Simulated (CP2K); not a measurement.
# revPBE-D3(BJ)/TZV2P-MOLOPT-PBE-GTH (core potential) run of CSeO (carbonyl selenide)

Aim: the vertical singlet–triplet gap of CSeO (carbonyl selenide) at revPBE-D3(BJ)/TZV2P-MOLOPT-PBE-GTH (core potential), from 2 runs. 

The calculation is run with CP2K 2026.2.

1 further run of the same task is left out (set aside as unsound or not needed).

**The experiment to reproduce.**

From NIST CCCBDB, for the gas: dipole moment 0.75 D.

The runs below are set against these values where they give the same quantity.

**1. The system as given**

CSeO: 3 atoms, total charge 0, spin state singlet. SMILES: `O=C=[Se]`. The shape is that of a PBE0-D4/def2-TZVP optimisation.

Bond lengths: O1–C2 1.149 Å, C2–Se3 1.707 Å. Angles: O1–C2–Se3 180.0°.

**2. A single-point energy at revPBE-D3(BJ)/TZV2P-MOLOPT-PBE-GTH (core potential)**

qs.inp

```
&GLOBAL
    PROJECT_NAME qs
    RUN_TYPE ENERGY
    PRINT_LEVEL MEDIUM
&END GLOBAL

&FORCE_EVAL
    METHOD QS
    &DFT
        BASIS_SET_FILE_NAME BASIS_MOLOPT_UZH
        POTENTIAL_FILE_NAME POTENTIAL_UZH
        &QS
            METHOD GPW
            EPS_DEFAULT 1.0E-10
        &END QS
        &MGRID
            CUTOFF 400
            REL_CUTOFF 50
            NGRIDS 4
        &END MGRID
        &POISSON
            PERIODIC NONE
            POISSON_SOLVER MULTIPOLE
        &END POISSON
        &SCF
            SCF_GUESS ATOMIC
            EPS_SCF 1.0E-06
            MAX_SCF 80
            ADDED_MOS 5
            &DIAGONALIZATION
                ALGORITHM STANDARD
            &END DIAGONALIZATION
            &MIXING
                METHOD DIRECT_P_MIXING
                ALPHA 0.4
            &END MIXING
        &END SCF
        &XC
            &XC_FUNCTIONAL
                &PBE
                    PARAMETRIZATION REVPBE
                &END PBE
            &END XC_FUNCTIONAL
            &VDW_POTENTIAL
                POTENTIAL_TYPE PAIR_POTENTIAL
                &PAIR_POTENTIAL
                    TYPE DFTD3(BJ)
                    PARAMETER_FILE_NAME dftd3.dat
                    REFERENCE_FUNCTIONAL revPBE
                    R_CUTOFF 15
                &END PAIR_POTENTIAL
            &END VDW_POTENTIAL
        &END XC
        &PRINT
            &MOMENTS
                PERIODIC F
                REFERENCE COM
                MAX_MOMENT 1
            &END MOMENTS
            &MO ON
                ENERGIES T
                OCCUPATION_NUMBERS T
                NDIGITS 6
                &EACH
                    QS_SCF 0
                &END EACH
                ADD_LAST NUMERIC
            &END MO
            &HIRSHFELD OFF
            &END HIRSHFELD
        &END PRINT
    &END DFT
    &SUBSYS
        &CELL
            ABC 8.8 9.1 7.7
            PERIODIC NONE
        &END CELL
        &COORD
            O     -0.819960     0.994920    -0.346520
            C     -0.114120     0.138480    -0.048230
            Se     0.934090    -1.133390     0.394750
        &END COORD
        &TOPOLOGY
            &CENTER_COORDINATES
            &END CENTER_COORDINATES
        &END TOPOLOGY
        &KIND O
            BASIS_SET TZV2P-MOLOPT-PBE-GTH-q6
            POTENTIAL GTH-PBE-q6
        &END KIND
        &KIND C
            BASIS_SET TZV2P-MOLOPT-PBE-GTH-q4
            POTENTIAL GTH-PBE-q4
        &END KIND
        &KIND Se
            BASIS_SET TZV2P-MOLOPT-PBE-GTH-q6
            POTENTIAL GTH-PBE-q6
        &END KIND
    &END SUBSYS
&END FORCE_EVAL
```

Run with:

```console
OMP_NUM_THREADS=1 cp2k.psmp -i qs.inp > qs.out 2>&1
```

Standard output:

```text
CP2K| version string:                                       CP2K version 2026.2
[...]
 GLOBAL| Method name                                                        CP2K
[...]
 GLOBAL| Run type                                                         ENERGY
[...]
 DFT| Spin restricted Kohn-Sham (RKS) calculation                            RKS
 DFT| Multiplicity                                                             1
[...]
 DFT| Charge                                                                   0
[...]
 FUNCTIONAL| PBE:
[...]
 QS| Method:                                                                 GPW
[...]
 QS| Density cutoff [a.u.]:                                                200.0
[...]
 QS| Relative density cutoff [a.u.]:                                        25.0
[...]
                             - Atoms:                                          3
[...]
                             - Spherical basis functions:                     87
[...]
 Number of electrons:                                                         16
[...]
     1 P_Mix/Diag. 0.40E+00    0.6     0.64121829       -31.0239277406 -3.10E+01
[...]
    21 DIIS/Diag.  0.16E-06    0.6     0.00000027       -31.1637559303 -2.16E-12
  *** SCF run converged in    21 steps ***
[...]
  Overlap energy of the core charge distribution:               0.00000323743405
  Self energy of the core charge distribution:                -74.76879642116924
  Core Hamiltonian energy:                                     20.35461801267578
  Hartree energy:                                              30.49840484412802
  Exchange-correlation energy:                                 -7.24364188766017
  Dispersion energy:                                           -0.00434371572878
  Total energy:                                               -31.16375593032034
[...]
                     Mulliken Population Analysis
 #  Atom  Element  Kind  Atomic population                           Net charge
       1     O        1          6.458326                             -0.458326
       2     C        2          3.487599                              0.512401
       3     Se       3          6.054075                             -0.054075
 # Total charge                             16.000000                 -0.000000
[...]
  Dipole moment [Debye]
    X=  0.4855075E+00 Y= -0.5923416E+00 Z=  0.2046949E+00  Total=      0.7927712
 ENERGY| Total FORCE_EVAL ( QS ) energy [hartree]            -31.163755930320338
[...]
```

Run time: 14 s. Hardware: 1 thread of Arm Neoverse V2, shared host; peak memory 0.57 GiB.

**3. The triplet at the same level**

molecule.xyz

```xyz
3

O     -0.819960     0.994920    -0.346520
C     -0.114120     0.138480    -0.048230
Se     0.934090    -1.133390     0.394750
```

run.inp

```
&GLOBAL
    PROJECT_NAME run
    RUN_TYPE ENERGY
    PRINT_LEVEL MEDIUM
&END

&FORCE_EVAL
    METHOD QUICKSTEP
    &DFT
        BASIS_SET_FILE_NAME BASIS_MOLOPT_UZH
        POTENTIAL_FILE_NAME POTENTIAL_UZH
        CHARGE 0
        MULTIPLICITY 3
        UNRESTRICTED_KOHN_SHAM T
        &QS
            METHOD GPW
            EPS_DEFAULT 1.0E-10
        &END
        &MGRID
            CUTOFF 400
            REL_CUTOFF 50
            NGRIDS 4
        &END
        &POISSON
            PERIODIC NONE
            POISSON_SOLVER MULTIPOLE
        &END
        &SCF
            SCF_GUESS ATOMIC
            EPS_SCF 1.0E-06
            MAX_SCF 50
            &OT ON
                MINIMIZER DIIS
                PRECONDITIONER FULL_ALL
            &END
            &OUTER_SCF
                EPS_SCF 1.0E-06
                MAX_SCF 10
            &END
        &END
        &XC
            &XC_FUNCTIONAL
                &PBE
                    PARAMETRIZATION REVPBE
                &END
            &END
            &VDW_POTENTIAL
                POTENTIAL_TYPE PAIR_POTENTIAL
                &PAIR_POTENTIAL
                    TYPE DFTD3(BJ)
                    PARAMETER_FILE_NAME dftd3.dat
                    REFERENCE_FUNCTIONAL revPBE
                    R_CUTOFF 15
                &END
            &END
        &END
        &PRINT
            &MOMENTS
                PERIODIC F
                REFERENCE COM
                MAX_MOMENT 1
            &END
            &MO_CUBES
                NLUMO 3
                NHOMO -1
                WRITE_CUBE F
            &END
            &HIRSHFELD OFF
            &END
        &END
    &END
    &SUBSYS
        &CELL
            ABC [angstrom] 8.8 9.1 7.7
            PERIODIC NONE
        &END
        &TOPOLOGY
            COORD_FILE_NAME molecule.xyz
            COORD_FILE_FORMAT XYZ
            &CENTER_COORDINATES
            &END
        &END
        &KIND O
            BASIS_SET TZV2P-MOLOPT-PBE-GTH-q6
            POTENTIAL GTH-PBE-q6
        &END
        &KIND C
            BASIS_SET TZV2P-MOLOPT-PBE-GTH-q4
            POTENTIAL GTH-PBE-q4
        &END
        &KIND Se
            BASIS_SET TZV2P-MOLOPT-PBE-GTH-q6
            POTENTIAL GTH-PBE-q6
        &END
    &END
&END
```

Run with:

```console
OMP_NUM_THREADS=1 cp2k.psmp run.inp > run.out
```

Standard output (excerpt; [...] marks lines left out):

```text
CP2K| version string:                                       CP2K version 2026.2
[...]
 GLOBAL| Method name                                                        CP2K
[...]
 GLOBAL| Run type                                                         ENERGY
[...]
 DFT| Spin unrestricted (spin-polarized) Kohn-Sham calculation               UKS
 DFT| Multiplicity                                                             3
[...]
 DFT| Charge                                                                   0
[...]
 FUNCTIONAL| PBE:
[...]
 QS| Method:                                                                 GPW
[...]
 QS| Density cutoff [a.u.]:                                                200.0
[...]
 QS| Relative density cutoff [a.u.]:                                        25.0
[...]
                             - Atoms:                                          3
[...]
                             - Spherical basis functions:                     87
[...]
 Number of electrons:                                                          9
[...]
     1 OT DIIS     0.15E+00    1.0     0.06921756       -29.5995455374 -2.96E+01
[...]
     3 OT DIIS     0.15E+00    1.0     0.00000073       -30.9997406380 -2.77E-09
  *** SCF run converged in     3 steps ***
[...]
  Overlap energy of the core charge distribution:               0.00000323743405
  Self energy of the core charge distribution:                -74.76879642116924
  Core Hamiltonian energy:                                     20.67016898011294
  Hartree energy:                                              30.40295749947865
  Exchange-correlation energy:                                 -7.29973021809306
  Dispersion energy:                                           -0.00434371572878
  Total energy:                                               -30.99974063796544
[...]
                     Mulliken Population Analysis
 #  Atom  Element  Kind  Atomic population (alpha,beta) Net charge  Spin moment
       1     O        1         3.430316     3.066335    -0.496651     0.363981
       2     C        2         2.088624     1.510686     0.400690     0.577938
       3     Se       3         3.481060     2.422978     0.095962     1.058081
[...]
  Dipole moment [Debye]
    X=  0.1254495E+01 Y= -0.1523421E+01 Z=  0.5319946E+00  Total=      2.0439151
[...]
 HOMO - LUMO gap [eV] :    0.786747
 ENERGY| Total FORCE_EVAL ( QS ) energy [hartree]            -30.999740637965441
[...]
```

Run time: 1.8 min. Hardware: 1 thread of Arm Neoverse V2, shared host; peak memory 0.71 GiB.

**4. What came out**

Level: revPBE-D3(BJ)/TZV2P-MOLOPT-PBE-GTH (core potential).

| quantity | value |
| --- | --- |
| singlet: total energy | -31.16376 Eh |
| singlet: dipole moment | 0.79 D |
| singlet: HOMO energy | -6.79 eV |
| singlet: LUMO energy | -1.81 eV |
| singlet: HOMO–LUMO gap | 4.98 eV |
| singlet: dispersion energy | -11.40 kJ/mol |
| triplet: total energy | -30.99974 Eh |
| triplet: dipole moment | 2.04 D |
| triplet: HOMO energy (highest over α and β) | -2.20 eV |
| triplet: dispersion energy | -11.40 kJ/mol |
| triplet: ⟨S²⟩ | 2.006 |
| vertical energy of the triplet above the singlet | 4.463 eV |

**Reading.** At this shape the triplet lies 4.46 eV (431 kJ/mol) above the singlet. At revPBE-D3(BJ)/TZV2P-MOLOPT-PBE-GTH: The measured dipole moment is 0.75 D (NIST CCCBDB); the computed value is 0.04 D (6 %) too high.
